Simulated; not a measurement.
# SbH₄− (quintet): one geometry, many settings

What do other methods and options give for SbH₄− (quintet) at this geometry, and how long do they take?

Program: an electronic-structure code, Gaussian basis. Level of theory: the settings change from run to run. These are calculated values, not measurements.

24 further runs of the same task are left out: 9 that didn't finish, 15 set aside as unsound or not needed.

## (1) The system

The geometry is a PBE0/def2-TZVPD stationary point (not a proven minimum) of the parent state, kept for this charge and spin. No spin-orbit coupling is included. Elements past krypton take def2 core potentials.

5 atoms, charge -1, spin multiplicity 5.

Atoms are counted from 1 here; the program's logs count them from 0.

Bond lengths: Sb1–H2 1.873 Å, Sb1–H3 1.873 Å, Sb1–H4 1.873 Å, Sb1–H5 1.873 Å. Angles: H2–Sb1–H3 93.2°, H2–Sb1–H4 93.2°, H2–Sb1–H5 152.7°, H3–Sb1–H4 152.7°, H3–Sb1–H5 93.2°, H4–Sb1–H5 93.2°.

## (2) MP2 on ROHF/def2-mTZVP

Input file in.yaml:

```yaml
crystal:
  periodic: [false, false, false]
  atoms:
    - {symbol: Sb, position_ang: [0.000000, 0.000000, 0.000000]}
    - {symbol: H, position_ang: [0.355943, 1.293855, 1.306929]}
    - {symbol: H, position_ang: [-0.534985, -1.277587, 1.261103]}
    - {symbol: H, position_ang: [-0.346643, 1.280398, -1.322588]}
    - {symbol: H, position_ang: [0.525685, -1.296666, -1.245444]}
basis:
  gaussian: {orbitals: def2-mTZVP}
total_charge: -1
magnetization: {spin_polarized: false, initial_magnetization: 4}
correlation: {method: mp2, electrons: all}
scf: {lower_state_search: light}
```

On the command line:

```sh
$ dft run in.yaml --threads 1 --pin off --events-out ev --progress --plain --max-ram 2393MiB
```

The program printed:

```text
Functional definition: HF
  name "HF"
  cite "Fock, Z. Phys. 61, 126 (1930) doi:10.1007/BF01340294"
  parent pbe
  exchange = exact_x
  correlation = 0
560 factors; integrals over basis functions are off by at most 2.0e-4 eV
mean field evaluation 1: about -6560.6482 eV, gradient 1.7e1 eV
mean field evaluation 2: about -6560.6676 eV, gradient 1.7e1 eV
mean field evaluation 4: about -6562.7381 eV, gradient 1.8e0 eV
mean field evaluation 8: about -6562.8601 eV, gradient 2.2e-1 eV
mean field evaluation 16: about -6562.8708 eV, gradient 9.5e-1 eV
mean field evaluation 32: about -6561.0983 eV, gradient 9.5e0 eV
mean field evaluation 64: about -6562.6751 eV, gradient 1.4e0 eV
mean field evaluation 96: about -6562.8607 eV, gradient 5.4e-2 eV
mean field evaluation 128: about -6562.8154 eV, gradient 9.9e-1 eV
a density is far from that of the atoms, so the factors are made again for it
570 factors; integrals over basis functions are off by at most 2.0e-4 eV
mean field evaluation 160: about -6562.8608 eV, gradient 1.4e-2 eV
mean field evaluation 192: about -6562.8608 eV, gradient 1.5e-6 eV
mean field evaluation 224: about -6562.8739 eV, gradient 3.4e-1 eV
mean field evaluation 256: about -6562.8608 eV, gradient 3.0e-6 eV
mean field evaluation 288: about -6562.8608 eV, gradient 9.0e-3 eV
mean field -6562.88729550 eV, -241.1816596250 hartree, gradient 4.1e-6 eV, S^2 6.000000; 17 other end points of the search recorded, 0 dependent functions left out
mean field evaluation 320: about -6563.4047 eV, gradient 2.5e-1 eV
reference -6562.88729550 eV, -241.1816596250 hartree; 16, 12 occupied and 32, 36 virtual orbitals, 570 factors
second order -5.36512143 eV of doubles, -0.23595743 eV of singles
Total energy: -6568.48837436 eV, -241.3874954765 hartree
```

Wall time 5.5 s (1 thread of Arm Neoverse V1, shared host).

## (3) MP2 on UHF/def2-mTZVP

in.yaml, as its differences from that of step 2:

```diff
@@ -11,4 +11,3 @@
 total_charge: -1
-magnetization: {spin_polarized: false, initial_magnetization: 4}
-correlation: {method: mp2, electrons: all}
-scf: {lower_state_search: light}
+magnetization: {spin_polarized: true, initial_magnetization: 4}
+correlation: {method: mp2, electrons: outside_noble_gas}
```

Same command.

The program printed:

```text
Functional definition: HF
  name "HF"
  cite "Fock, Z. Phys. 61, 126 (1930) doi:10.1007/BF01340294"
  parent pbe
  exchange = exact_x
  correlation = 0
560 factors; integrals over basis functions are off by at most 2.0e-4 eV
mean field evaluation 1: about -6561.8375 eV, gradient 1.1e1 eV
mean field evaluation 2: about -6561.8436 eV, gradient 1.1e1 eV
mean field evaluation 4: about -6563.2901 eV, gradient 2.2e0 eV
mean field evaluation 8: about -6563.4098 eV, gradient 9.0e-3 eV
mean field evaluation 16: about -6563.4150 eV, gradient 2.1e-1 eV
mean field evaluation 32: about -6563.4098 eV, gradient 3.2e-6 eV
mean field evaluation 64: about -6563.3814 eV, gradient 1.6e0 eV
a density is far from that of the atoms, so the factors are made again for it
567 factors; integrals over basis functions are off by at most 2.0e-4 eV
mean field evaluation 96: about -6563.4097 eV, gradient 8.6e-2 eV
mean field evaluation 128: about -6562.3511 eV, gradient 5.3e0 eV
mean field -6563.40977481 eV, -241.2008603854 hartree, gradient 4.1e-6 eV, S^2 6.099707; 11 other end points of the search recorded, 0 dependent functions left out
9 core orbitals not correlated: weight in the atoms' cores, before any rotation towards them, 1.000 or more for the frozen orbitals, at most 0.000 for the correlated occupied ones
reference -6563.40977481 eV, -241.2008603854 hartree; 7, 3 occupied and 32, 36 virtual orbitals, 567 factors
second order -2.68871320 eV of doubles, -0.00000000 eV of singles
Total energy: -6566.09848801 eV, -241.2996687730 hartree
```

It took 2.6 s on 1 thread of Arm Neoverse V1, shared host.

From the report: ⟨S²⟩ of the determinant 6.100 (pure quintet: 6.00).

## (4) BCCD(T) on ROHF/def2-mTZVP

in.yaml, as its differences from that of step 3:

```diff
@@ -11,3 +11,4 @@
 total_charge: -1
-magnetization: {spin_polarized: true, initial_magnetization: 4}
-correlation: {method: mp2, electrons: outside_noble_gas}
+magnetization: {spin_polarized: false, initial_magnetization: 4}
+correlation: {method: bccd_t, electrons: valence}
+scf: {lower_state_search: light}
```

Launched as before.

The program printed:

```text
Functional definition: HF
  name "HF"
  cite "Fock, Z. Phys. 61, 126 (1930) doi:10.1007/BF01340294"
  parent pbe
  exchange = exact_x
  correlation = 0
560 factors; integrals over basis functions are off by at most 2.0e-4 eV
mean field evaluation 1: about -6560.6482 eV, gradient 1.7e1 eV
mean field evaluation 2: about -6560.6676 eV, gradient 1.7e1 eV
mean field evaluation 4: about -6562.7381 eV, gradient 1.8e0 eV
mean field evaluation 8: about -6562.8601 eV, gradient 2.2e-1 eV
mean field evaluation 16: about -6562.8708 eV, gradient 9.5e-1 eV
mean field evaluation 32: about -6562.8607 eV, gradient 2.2e-3 eV
mean field evaluation 64: about -6562.8607 eV, gradient 1.1e-3 eV
mean field evaluation 96: about -6562.8654 eV, gradient 3.1e-2 eV
mean field evaluation 128: about -6562.8686 eV, gradient 4.9e-1 eV
mean field evaluation 160: about -6562.8607 eV, gradient 2.0e-4 eV
mean field evaluation 192: about -6561.2767 eV, gradient 1.2e-2 eV
mean field evaluation 224: about -6560.7650 eV, gradient 5.4e0 eV
mean field evaluation 256: about -6560.2515 eV, gradient 2.5e0 eV
mean field evaluation 288: about -6560.0269 eV, gradient 1.9e-3 eV
mean field evaluation 320: about -6559.3034 eV, gradient 4.7e-3 eV
mean field evaluation 352: about -6561.0025 eV, gradient 5.2e0 eV
mean field evaluation 384: about -6561.2341 eV, gradient 2.8e-4 eV
mean field evaluation 416: about -6561.4067 eV, gradient 2.3e-1 eV
mean field evaluation 448: about -6561.0098 eV, gradient 3.0e0 eV
mean field evaluation 480: about -6559.5376 eV, gradient 1.1e1 eV
mean field evaluation 512: about -6560.7902 eV, gradient 6.4e0 eV
mean field evaluation 544: about -6561.4074 eV, gradient 1.3e-2 eV
mean field evaluation 576: about -6561.4074 eV, gradient 2.7e-3 eV
mean field evaluation 608: about -6559.8382 eV, gradient 7.6e-1 eV
mean field evaluation 640: about -6560.0260 eV, gradient 1.6e-1 eV
a density is far from that of the atoms, so the factors are made again for it
570 factors; integrals over basis functions are off by at most 2.0e-4 eV
mean field evaluation 672: about -6562.7380 eV, gradient 1.8e0 eV
mean field evaluation 704: about -6562.8603 eV, gradient 1.3e-1 eV
mean field evaluation 736: about -6562.8653 eV, gradient 1.4e-2 eV
mean field evaluation 768: about -6562.8410 eV, gradient 1.1e0 eV
mean field evaluation 800: about -6562.8309 eV, gradient 1.3e0 eV
mean field evaluation 832: about -6562.8579 eV, gradient 3.6e-1 eV
mean field evaluation 864: about -6561.2763 eV, gradient 6.7e-2 eV
mean field evaluation 896: about -6562.0416 eV, gradient 2.7e0 eV
mean field evaluation 928: about -6560.0269 eV, gradient 8.4e-5 eV
mean field evaluation 960: about -6560.0268 eV, gradient 4.9e-2 eV
mean field evaluation 992: about -6559.3034 eV, gradient 9.2e-3 eV
mean field evaluation 1024: about -6560.8546 eV, gradient 6.8e0 eV
mean field evaluation 1056: about -6561.2341 eV, gradient 5.2e-3 eV
mean field evaluation 1088: about -6561.3373 eV, gradient 1.7e0 eV
mean field evaluation 1120: about -6561.0064 eV, gradient 2.9e0 eV
mean field evaluation 1152: about -6560.0309 eV, gradient 2.7e-1 eV
mean field evaluation 1184: about -6562.8537 eV, gradient 6.9e-1 eV
mean field evaluation 1216: about -6561.2341 eV, gradient 4.3e-2 eV
mean field evaluation 1248: about -6560.8777 eV, gradient 6.6e-4 eV
mean field evaluation 1280: about -6560.0270 eV, gradient 1.6e-1 eV
mean field evaluation 1312: about -6558.5373 eV, gradient 5.2e0 eV
mean field evaluation 1344: about -6562.8608 eV, gradient 4.6e-4 eV
mean field evaluation 1376: about -6561.3852 eV, gradient 9.6e-1 eV
mean field evaluation 1408: about -6561.4074 eV, gradient 1.7e-3 eV
mean field evaluation 1440: about -6559.8105 eV, gradient 1.1e0 eV
mean field evaluation 1472: about -6560.0269 eV, gradient 5.4e-3 eV
mean field -6562.88729550 eV, -241.1816596250 hartree, gradient 4.1e-6 eV, S^2 6.000000; 26 other end points of the search recorded, 0 dependent functions left out
mean field evaluation 1504: about -6563.4098 eV, gradient 1.3e-4 eV
mean field evaluation 1536: about -6563.3814 eV, gradient 1.6e0 eV
determinant -6562.88729550 eV, -241.1816596250 hartree, with singles and doubles -6568.39200317 eV, -241.3839539006 hartree
determinant -6562.88728529 eV, -241.1816592497 hartree, with singles and doubles -6568.39199289 eV, -241.3839535229 hartree
determinant -6562.86076081 eV, -241.1806844930 hartree, with singles and doubles -6568.39985539 eV, -241.3842424641 hartree
determinant -6561.40743406 eV, -241.1272757200 hartree, with singles and doubles -6566.44010462 eV, -241.3122229518 hartree
determinant -6561.27673081 eV, -241.1224724643 hartree, with singles and doubles -6567.06965902 eV, -241.3353586493 hartree
determinant -6561.23411514 eV, -241.1209063672 hartree, with singles and doubles -6567.14049795 eV, -241.3379619320 hartree
determinant -6561.23410173 eV, -241.1209058743 hartree, with singles and doubles -6567.14049176 eV, -241.3379617046 hartree
determinant -6560.87772351 eV, -241.1078092165 hartree, with singles and doubles -6566.67027938 eV, -241.3206817184 hartree
determinant -6560.02694144 eV, -241.0765435521 hartree, with singles and doubles -6565.75029247 eV, -241.2868728229 hartree
determinant -6560.02692363 eV, -241.0765428976 hartree, with singles and doubles -6565.75026562 eV, -241.2868718361 hartree
determinant -6559.81614983 eV, -241.0687971031 hartree, with singles and doubles -6565.81746965 eV, -241.2893415386 hartree
determinant -6562.88729550 eV, -241.1816596250 hartree, with singles and doubles -6568.39302322 eV, -241.3839913866 hartree
determinant -6562.88728529 eV, -241.1816592497 hartree, with singles and doubles -6568.39301251 eV, -241.3839909929 hartree
determinant -6562.86076081 eV, -241.1806844930 hartree, with singles and doubles -6568.40119867 eV, -241.3842918288 hartree
4 core orbitals not correlated: weight in the atoms' cores, before any rotation towards them, 1.000 or more for the frozen orbitals, at most 0.000 for the correlated occupied ones
reference -6562.86076081 eV, -241.1806844930 hartree; 12, 8 occupied and 32, 36 virtual orbitals, 570 factors
second order -4.56124139 eV of doubles, -0.26844671 eV of singles
cycle   1  -5.54385126 eV  change   -3.4e-3 eV  update   6.9e-3
cycle   2  -5.54026436 eV  change    3.6e-3 eV  update   3.3e-3
cycle   3  -5.53798895 eV  change    2.3e-3 eV  update   1.6e-3
cycle   4  -5.53712989 eV  change    8.6e-4 eV  update   7.0e-4
cycle   5  -5.53703906 eV  change    9.1e-5 eV  update   3.8e-4
cycle   6  -5.53692978 eV  change    1.1e-4 eV  update   2.5e-4
cycle   7  -5.53704345 eV  change   -1.1e-4 eV  update   1.3e-4
cycle   8  -5.53705456 eV  change   -1.1e-5 eV  update   5.0e-5
cycle   9  -5.53704707 eV  change    7.5e-6 eV  update   1.4e-5
perturbative correction -0.18435976 eV, -0.0067750962 hartree
Total energy: -6568.58216764 eV, -241.3909423157 hartree
```

Run time: 29 s. Hardware: 1 thread of Arm Neoverse V1, shared host.

From the report: correlation -5.7214 eV; largest double amplitude 0.08.

[end of part 1 of 2]
